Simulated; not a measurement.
# W3N4: one candidate structure, part 2 of 2

Where does W3N4 go from the start given, structure reported for this formula (Pm-3m, No. 221)?

DFT PBE, scalar-relativistic, plane waves, PAW.

## Step 4: The relaxation

input.yaml reads:

```yaml
crystal:
  lattice:
    - [4.2204907014, 0.0, 0.0]
    - [0.0, 4.2204907014, 0.0]
    - [0.0, 0.0, 4.2204907014]
  atoms:
    - { symbol: W, position: [0.5, 0.5, 0.0] }
    - { symbol: W, position: [0.0, 0.5, 0.5] }
    - { symbol: W, position: [0.5, 0.0, 0.5] }
    - { symbol: "N", position: [0.5, 0.5, 0.5] }
    - { symbol: "N", position: [0.5, 0.0, 0.0] }
    - { symbol: "N", position: [0.0, 0.5, 0.0] }
    - { symbol: "N", position: [0.0, 0.0, 0.5] }
basis:
  ecutwfc: 420
kpoints:
  mp_grid: { grid: [10, 10, 10] }
hamiltonian:
  xc: pbe
scf:
  occupations: { method: gaussian, width: 0.1 }
output:
  forces: true
  stress: true
  eigenvalues: true
  write_density: true
  write_potential: true
  elf: true
  volumetric_format: npy
relax:
  adjacent_minimum: "off"
  f_tol: 0.01
  max_steps: 80
  cell: { stress_tol: 0.05 }
```

Started as:

```sh
$ dft run input.yaml --threads 1 --pin off --max-ram 2560MiB --backend cpu --events-out ev --progress --plain --runs-dir out
```

What it wrote:

```text
Warning: RAYON_NUM_THREADS=1 ignored (pool sized by the plan → 1); use --threads N
Engine: dft, aarch64-unknown-linux-gnu
Pseudopotentials: kind: paw
Pseudopotential: W, paw, valence charge 14, recommended cutoff 420 eV (normal), W.paw
Pseudopotential: N, paw, valence charge 5, recommended cutoff 420 eV (normal), N.paw
Functional definition: PBE
  parameter kappa = 0.804
  parameter beta = 0.06672455060314922
  exchange = pbe_x(kappa = kappa, mu = beta*pi^2/3)
  correlation = pbe_c(beta = beta)
Crystal: 7 atoms, lattice volume = 75.178 Å³
Basis set: ecut = 420 eV, 1419 PW (Γ), exchange–correlation on 60×60×60 points (8 copies of the dense FFT grid, shifted against one another)
Bands: 38, of which v1, the nominal top of the filled ones, is band 31 counted from 1 (30 counted from 0)
Symmetry: 48 space group operations
Space group: Pm-3m (ITA 221), of the structure as read, at distance tolerance 4.2e-5 Å
k-points: 56 of 1000
Non-local potential: W, projectors of the file, l = 0: 3, l = 1: 2, l = 2: 2, l = 3: 1
Non-local potential: N, projectors of the file, l = 0: 2, l = 1: 2, l = 2: 1
PAW form: soft (Blöchl's): semilocal exchange-correlation on the pseudo side does not see the compensation charge
PAW one-centre angular grid: W, 590 points (default); XC on 64 Gauss nodes
PAW one-centre angular grid: N, 110 points (default); XC on 64 Gauss nodes
Initial density: superposition of atomic densities (neutral atoms: chi_scale 0, normalization atom), corrected by the library's trained network
Initial wavefunctions: pseudopotential atomic-orbital guess
Functional: x = pbe(κ = 0.804, μ = 0.2195149727645171), c = pbe(β = 0.06672455060314922)
SCF iter   1: F=—  HF=-32690.840627 eV  |F-HF|=—  |Δ(HF+E_count)|=         —  Δρ=7.06e-3  dr2=3.13e-2  ethr=1.77e-3  ⟨swp⟩=6.5  Hψ=8847  notcnv=0
preconditioner: auto → LDOS  [metal: Δε(μ)=0.018 eV  Ē_g=9.127 eV  σ=0.100 eV  W_gap=0.10  n_scr=26 (ndim 8)  ℏωp=26.4 eV  f_vac=0.018  D(μ)=2.92/eV (n_scr^D=26)  β→1.0]
SCF iter   2: F=—  HF=-32690.834625 eV  |F-HF|=—  |Δ(HF+E_count)|=   6.00e-3  Δρ=2.75e-3  dr2=3.27e-3  ethr=5.05e-5  ⟨swp⟩=2.8  Hψ=4646  notcnv=0  defer=2
SCF iter   3: F=—  HF=-32690.833571 eV  |F-HF|=—  |Δ(HF+E_count)|=   1.05e-3  Δρ=8.89e-4  dr2=6.42e-4  ethr=5.27e-6  ⟨swp⟩=2.0  Hψ=3805  notcnv=0  defer=2
SCF iter   4: F=—  HF=-32690.833461 eV  |F-HF|=—  |Δ(HF+E_count)|=   1.11e-4  Δρ=4.08e-4  dr2=1.55e-4  ethr=1.04e-6  ⟨swp⟩=2.0  Hψ=3067  notcnv=0  defer=2
SCF iter   5: F=—  HF=-32690.833434 eV  |F-HF|=—  |Δ(HF+E_count)|=   2.71e-5  Δρ=1.12e-4  dr2=1.18e-5  ethr=2.49e-7  ⟨swp⟩=2.2  Hψ=2756  notcnv=0  defer=2
SCF iter   6: F=—  HF=-32690.834035 eV  |F-HF|=—  |Δ(HF+E_count)|=   6.01e-4  Δρ=2.77e-5  dr2=5.44e-7  ethr=1.90e-8  ⟨swp⟩=2.0  Hψ=3166  notcnv=0  defer=2
SCF iter   7: F=-32690.834035 eV  HF=-32690.834035 eV  |F-HF|=6.66e-10  |Δ(HF+E_count)|=   6.26e-8  Δρ=4.08e-6  dr2=5.48e-9  ethr=1.61e-10  ⟨swp⟩=15.0  Hψ=16256  notcnv=0
SCF 1 converged in 7 iterations: F = -32690.834035 eV  dr2 = 5.48e-9
relax step   1: F+E_penalty+E_count = -32690.83403459 eV  Δ(F+E_penalty+E_count) = +0.000e0 eV  max|allowed force component| = 2.610e-28 eV/Å  Δτ_max = 0.0000 Å  P = -1.269 GPa  Ω = 75.178 Å³  (7 SCF iters, dr2 threshold 1.00e-7 eV, accepted)
Crystal: 7 atoms, lattice volume = 74.827 Å³
Initial density: handed on by an earlier stage of this run
Initial wavefunctions: those handed on with the density
iter 1 solved again at ethr=1.49e-6 eV; its pass at ethr=3.10e-3 eV (dr2=9.24e-4 eV) is discarded
SCF iter   1: F=—  HF=-32690.835819 eV  |F-HF|=—  |Δ(HF+E_count)|=         —  Δρ=1.05e-3  dr2=8.42e-4  ethr=1.49e-6  ⟨swp⟩=2.0  Hψ=10625  notcnv=0
preconditioner: auto → LDOS  [metal: Δε(μ)=0.007 eV  Ē_g=9.176 eV  σ=0.100 eV  W_gap=0.04  n_scr=26 (ndim 8)  ℏωp=26.5 eV  f_vac=0.018  D(μ)=2.81/eV (n_scr^D=26)  β→1.0]
SCF iter   2: F=—  HF=-32690.835790 eV  |F-HF|=—  |Δ(HF+E_count)|=   2.95e-5  Δρ=1.08e-3  dr2=9.06e-4  ethr=1.36e-6  ⟨swp⟩=2.0  Hψ=3171  notcnv=0
SCF iter   3: F=—  HF=-32690.835614 eV  |F-HF|=—  |Δ(HF+E_count)|=   1.76e-4  Δρ=1.84e-4  dr2=3.17e-5  ethr=1.36e-6  ⟨swp⟩=2.0  Hψ=3087  notcnv=0
SCF iter   4: F=—  HF=-32690.836227 eV  |F-HF|=—  |Δ(HF+E_count)|=   6.13e-4  Δρ=4.62e-5  dr2=1.66e-6  ethr=5.11e-8  ⟨swp⟩=2.0  Hψ=3141  notcnv=0
SCF iter   5: F=-32690.836227 eV  HF=-32690.836227 eV  |F-HF|=1.06e-9  |Δ(HF+E_count)|=   2.89e-7  Δρ=4.30e-6  dr2=7.12e-9  ethr=1.13e-9  ⟨swp⟩=12.5  Hψ=17406  notcnv=0
SCF 2 converged in 5 iterations: F = -32690.836227 eV  dr2 = 7.12e-9
relax step   2: F+E_penalty+E_count = -32690.83622657 eV  Δ(F+E_penalty+E_count) = -2.192e-3 eV  max|allowed force component| = 1.144e-29 eV/Å  Δτ_max = 0.0000 Å  P = +0.363 GPa  Ω = 74.827 Å³  energy of the carried Pulay correction = +1.195e-3 eV  (5 SCF iters, dr2 threshold 7.00e-7 eV, accepted)
Crystal: 7 atoms, lattice volume = 74.905 Å³
iter 1 solved again at ethr=8.41e-8 eV; its pass at ethr=3.10e-3 eV (dr2=5.21e-5 eV) is discarded
SCF iter   1: F=—  HF=-32690.835448 eV  |F-HF|=—  |Δ(HF+E_count)|=         —  Δρ=2.47e-4  dr2=4.69e-5  ethr=8.41e-8  ⟨swp⟩=2.0  Hψ=10612  notcnv=0
preconditioner: auto → LDOS  [metal: Δε(μ)=0.002 eV  Ē_g=9.163 eV  σ=0.100 eV  W_gap=0.01  n_scr=26 (ndim 8)  ℏωp=26.4 eV  f_vac=0.021  D(μ)=2.80/eV (n_scr^D=26)  β→1.0]
SCF iter   2: F=—  HF=-32690.836059 eV  |F-HF|=—  |Δ(HF+E_count)|=   6.12e-4  Δρ=2.61e-4  dr2=5.39e-5  ethr=7.56e-8  ⟨swp⟩=2.0  Hψ=3187  notcnv=0
SCF iter   3: F=—  HF=-32690.836049 eV  |F-HF|=—  |Δ(HF+E_count)|=   1.02e-5  Δρ=5.35e-5  dr2=2.31e-6  ethr=7.56e-8  ⟨swp⟩=2.0  Hψ=3088  notcnv=0
SCF iter   4: F=-32690.836049 eV  HF=-32690.836049 eV  |F-HF|=2.06e-8  |Δ(HF+E_count)|=   4.57e-7  Δρ=7.10e-6  dr2=2.78e-8  ethr=5.32e-10  ⟨swp⟩=8.8  Hψ=16553  notcnv=0
SCF 3 converged in 4 iterations: F = -32690.836049 eV  dr2 = 2.78e-8
relax step   3: F+E_penalty+E_count = -32690.83604851 eV  Δ(F+E_penalty+E_count) = +1.781e-4 eV  max|allowed force component| = 1.352e-29 eV/Å  Δτ_max = 0.0000 Å  P = -0.002 GPa  Ω = 74.905 Å³  energy of the carried Pulay correction = +9.296e-4 eV  (4 SCF iters, dr2 threshold 3.30e-7 eV, accepted)
Initial wavefunctions: pseudopotential atomic-orbital guess (no wavefunctions were taken with the density)
iter 1 solved again at ethr=5.08e-8 eV; its pass at ethr=3.10e-3 eV (dr2=3.15e-5 eV) is discarded
SCF iter   1: F=—  HF=-32690.834456 eV  |F-HF|=—  |Δ(HF+E_count)|=         —  Δρ=3.62e-5  dr2=4.66e-7  ethr=5.08e-8  ⟨swp⟩=4.3  Hψ=15760  notcnv=0
preconditioner: auto → LDOS  [metal: Δε(μ)=0.003 eV  Ē_g=9.164 eV  σ=0.100 eV  W_gap=0.02  n_scr=26 (ndim 8)  ℏωp=26.4 eV  f_vac=0.021  D(μ)=2.81/eV (n_scr^D=26)  β→1.0]
SCF iter   2: F=—  HF=-32690.835070 eV  |F-HF|=—  |Δ(HF+E_count)|=   6.14e-4  Δρ=3.61e-5  dr2=9.99e-7  ethr=7.51e-10  ⟨swp⟩=3.0  Hψ=4622  notcnv=0
SCF iter   3: F=—  HF=-32690.835070 eV  |F-HF|=—  |Δ(HF+E_count)|=   1.78e-7  Δρ=9.31e-6  dr2=3.24e-8  ethr=7.51e-10  ⟨swp⟩=2.0  Hψ=3105  notcnv=0
SCF iter   4: F=—  HF=-32690.835070 eV  |F-HF|=—  |Δ(HF+E_count)|=   2.81e-9  Δρ=4.32e-6  dr2=1.13e-8  ethr=5.23e-11  ⟨swp⟩=2.0  Hψ=3083  notcnv=0
SCF iter   5: F=—  HF=-32690.835070 eV  |F-HF|=—  |Δ(HF+E_count)|=  7.89e-10  Δρ=5.81e-7  dr2=1.81e-10  ethr=1.83e-11  ⟨swp⟩=2.0  Hψ=3063  notcnv=0
SCF iter   6: F=-32690.835070 eV  HF=-32690.835070 eV  |F-HF|=4.00e-11  |Δ(HF+E_count)|=  2.18e-11  Δρ=1.64e-7  dr2=2.06e-11  ethr=1.00e-12  ⟨swp⟩=8.4  Hψ=12013  notcnv=0
SCF 4 converged in 6 iterations: F = -32690.835070 eV  dr2 = 2.06e-11
relax step   4: F+E_penalty+E_count = -32690.83506984 eV  Δ(F+E_penalty+E_count) = +9.787e-4 eV  max|allowed force component| = 9.053e-30 eV/Å  Δτ_max = 0.0000 Å  P = -0.022 GPa  Ω = 74.905 Å³  stress off target by 2.18e-2 GPa  SCF on the basis re-selected at this cell (its energy is not comparable with the rows above)  (6 SCF iters)
basis re-selected at this cell: Δ(F+E_penalty+E_count) = +9.787e-4 eV, ΔP = -0.020 GPa vs the last step (what re-selecting the basis moved, of the pressure what is left beyond the Pulay correction that the steps carried, after the strain that the cell walked since its last selection, with what the two solves' SCF thresholds leave and, on support functions, any second-order correction that the steps lacked; it is no measure of the basis error at this ecutwfc). This SCF's stress stands 2.18e-2 GPa from its target on what of the cell is left free (relax.cell.stress_tol is 5.00e-2 GPa) and its largest allowed force component is 9.05e-30 eV/Å (relax.f_tol is 1.00e-2 eV/Å): within both
SCF converged after 6 iterations
Free energy (F): -32690.835070 eV
Harris-Foulkes:  -32690.835070 eV  (|F-HF|=4.00e-11)
Internal energy: -32690.821042 eV  (E = F + TS)
E sigma→0 (E₀):  -32690.828056 eV
Entropy (-TS):   -0.014028 eV (-2.004 meV/atom)
Fermi energy:    18.828441 eV
--- Per-component energies (eV) ---
  E_band       = -295.840283
  E_kinetic    = 1877.879136
  E_local      = -2975.256561  (includes V_loc(G=0)·N_el)
  E_nonlocal   = 181.367726
  E_hartree    = 1046.336374
  E_xc         = -1041.173078
  E_vxc        = -1022.101446  (∫ρ·V_xc dr)
  E_paw        = -26195.623651  (= ΣΔE_a)
  E_vpaw       = -450.402274  (= ΣTr[D̂ρ^β])
  E_aug_tail   = 0.000324  (compensation charges beyond the density's cutoff)
  E_ewald      = -5584.351310
  E_smearing   = -0.014028  (= −TS)
  E_closure    = -0.000000  (closes the sum)
  Σ components = -32690.835070   (vs F -32690.835070, Δ=0.00e0)
--- Forces (eV/Å), atoms counted from 1 ---
  atom   1  W     -0.00000000    -0.00000000    -0.00000000
  atom   2  W     -0.00000000     0.00000000     0.00000000
  atom   3  W      0.00000000     0.00000000    -0.00000000
  atom   4  N      0.00000000     0.00000000     0.00000000
  atom   5  N     -0.00000000     0.00000000     0.00000000
  atom   6  N     -0.00000000    -0.00000000    -0.00000000
  atom   7  N     -0.00000000     0.00000000     0.00000000
  max |Σ_I F_I| component: 1.03e-29 eV/Å
--- Stress (GPa, compression-positive) ---
       -0.021803       0.000000       0.000000
        0.000000      -0.021803      -0.000000
        0.000000      -0.000000      -0.021803
  P = ⅓ Tr σ = -0.0218 GPa (-0.218 kbar)
--- Band table (eV; the first three rows and the last of 56) ---
  k-point 0: bands = ["-56.8825", "-56.8178", "-56.8178", "-21.5096", "-21.5096", "-21.5096", "-21.0190", "-21.0190", "-21.0190", "-20.9158", "-20.9158", "-20.9158", "-0.5713", "1.7190", "2.7497", "2.7497", "12.3576", "12.3576", "12.3576", "13.4742", "13.4742", "13.4742", "14.6978", "14.6978", "14.6978", "15.4641", "15.4641", "15.4641", "16.8133", "16.8133", "16.8133", "18.0436", "18.0436", "18.0436", "18.5505", "18.5505", "20.2152", "21.4455"]
  k-point 1: bands = ["-56.8811", "-56.8192", "-56.8178", "-21.5030", "-21.5030", "-21.4996", "-21.0212", "-21.0212", "-21.0206", "-20.9307", "-20.9206", "-20.9206", "-0.4974", "1.7788", "2.7523", "2.8236", "12.0808", "12.3048", "12.3048", "13.2905", "13.2905", "13.5036", "14.2054", "14.9337", "14.9337", "14.9666", "15.5616", "15.5616", "16.4828", "16.5091", "16.5091", "17.9696", "18.4407", "18.4407", "18.5925", "19.2406", "20.4894", "21.3803"]
  k-point 2: bands = ["-56.8771", "-56.8232", "-56.8178", "-21.4849", "-21.4849", "-21.4705", "-21.0284", "-21.0284", "-21.0247", "-20.9725", "-20.9324", "-20.9324", "-0.2945", "1.9407", "2.7595", "3.0275", "11.3916", "12.1678", "12.1678", "13.0056", "13.0056", "13.1590", "13.5841", "13.9154", "15.1312", "15.1312", "16.0131", "16.0131", "16.0947", "16.1098", "16.1098", "17.7754", "18.6677", "19.1623", "19.1623", "20.2879", "20.8971", "21.1567"]
  k-point 55: bands = ["-56.8392", "-56.8392", "-56.8392", "-21.8930", "-21.3365", "-21.3365", "-21.3365", "-21.0600", "-21.0600", "-20.8076", "-20.8076", "-20.8076", "2.1532", "4.2446", "4.2446", "4.2446", "8.1709", "8.1709", "8.1709", "10.4843", "11.2029", "11.2029", "11.2029", "11.3328", "11.3328", "11.3328", "16.1006", "16.1006", "19.9069", "19.9069", "19.9069", "20.4312", "20.4312", "20.4312", "21.3727", "21.3727", "21.6727", "24.2521"]
--- Relaxed structure (3 steps of the walk, 3 accepted, 1 SCFs on fresh bases) ---
  F+E_penalty+E_count = -32690.83506984 eV   max|allowed force component| = 9.053e-30 eV/Å   (the final SCF, on the basis selected at the relaxed cell)
  cell:  # Å, volume = 74.9051 Å³
    - [4.215383486195065, 3.209883240645393e-34, -1.925929944387236e-34]
    - [4.493836536903551e-34, 4.215383486195065, -1.6049416203226965e-35]
    - [-1.6049416203226964e-34, -1.6049416203226965e-35, 4.215383486195065]
  atoms:
    - { symbol: W, position: [0.5, 0.5, 1.4124451762558933e-35] }
    - { symbol: W, position: [-2.0643429499088472e-35, 0.5, 0.5] }
    - { symbol: W, position: [0.5, 3.259488868286648e-36, 0.5] }
    - { symbol: N, position: [0.5, 0.5, 0.5] }
    - { symbol: N, position: [0.5, -2.7162407235712443e-35, -1.0864962894289435e-36] }
    - { symbol: N, position: [1.0104415491669776e-34, 0.5, 1.412445176256066e-35] }
    - { symbol: N, position: [4.020036270875233e-35, 1.8470436920276236e-35, 0.5] }
```

Run time: 76 s. Hardware: 1 thread of Arm Neoverse N1, shared host; peak memory 0.41 GiB.

Step by step:

```csv
step,energy from step 1 (eV/cell),largest force component (eV/Å),pressure (GPa),volume (Å³)
1,0.0000,0.0000,-1.27,75.18
2,-0.0022,0.0000,0.36,74.83
3,-0.0020,0.0000,0.00,74.91
4,-0.0010,0.0000,-0.02,74.91
```

Step 1 is the start. Step 4 repeats the geometry before it on a plane-wave basis chosen anew for that cell, so its energy need not be comparable with the rows above.

|  | before | after | change |
| --- | --- | --- | --- |
| a (Å) | 4.220 | 4.215 | -0.1 % |
| b (Å) | 4.220 | 4.215 | -0.1 % |
| c (Å) | 4.220 | 4.215 | -0.1 % |
| volume (Å³/atom) | 10.74 | 10.70 | -0.4 % |
| shortest distance (Å) | 2.110 | 2.108 | -0.1 % |
| space group (0.01 Å) | Pm-3m | Pm-3m | same |

The run keeps the 48 symmetry operations of the start, so it could not have lowered the symmetry.

Density in a lattice plane of the grid's cell (edges 4.22 and 4.22 Å, at 0.500 of the third edge), which holds W and N.

Ten even steps from '0' (0.31 e/Å³) to '9' (5.18 e/Å³):
```
665310014799899741001356
543210012589998521001234
221100001245654210000112
110000000012221000000001
000000000000000000000000
221000000001110000000012
654210000112221100001245
998521001234543210012589
899741001356665310014799
689841012356665321014898
899741001356665310014799
998521001234543210012589
654210000112221100001245
221000000001110000000012
000000000000000000000000
110000000012221000000001
221100001245654210000112
543210012589998521001234
665310014799899741001356
665321024898689842012356
```
Columns run along the first of these edges and rows up along the second, over one cell in 24 and 20 even steps from the bottom left corner. Atoms in the plane (fractional): W at (0.50, 0.00), W at (1.00, 0.50), N at (0.50, 0.50), N at (0.00, 0.00).

ELF in the same plane.

Ten even steps from '0' (0.00) to '9' (0.79):
```
248996336874147863369984
889985335887778853358998
999875324677777642357899
776654322334443322345667
333333322223332222333333
443322234566766543222334
777642246899999864224677
778853258998789985235887
147863359974247995336874
015863369961016996336851
147863359974247995336874
778853258998789985235887
777642246899999864224677
443322234566766543222334
333333322223332222333333
776654322334443322345667
999875324677777642357899
889985335887778853358998
248996336874147863369984
026996336851015863369962
```
Columns run along the first of these edges and rows up along the second, over one cell in 24 and 20 even steps from the bottom left corner. Atoms in the plane (fractional): W at (0.50, 0.00), W at (1.00, 0.50), N at (0.50, 0.50), N at (0.00, 0.00).

Both are smooth fields of the valence electrons: close to the nuclei they are not physical.

Maxima of ELF outside the ion cores: 0.81 in the shell around N, 0.6 Å from N.

## Step 5: Results

This closing draws on all 2 parts. Changes of volume or cell count from the first structure of part 1.

Formation energies count from the elements, computed with the same settings in runs not shown here.

| quantity | value |
| --- | --- |
| cell | a = 4.215 Å, b = 4.215 Å, c = 4.215 Å, α = 90.00°, β = 90.00°, γ = 90.00° |
| space group | Pm-3m (No. 221) |
| volume | 10.70 Å³/atom |
| gap on the mesh | none (metal) |
| formation energy from the elements | -0.043 eV/atom |

The space group stayed Pm-3m, and from the first guess the volume went from 10.01 to 10.70 Å³/atom. With -0.04 eV/atom it lies under the elements, which doesn't yet make it stable against other compounds of them. Spin-orbit coupling is left out for W.
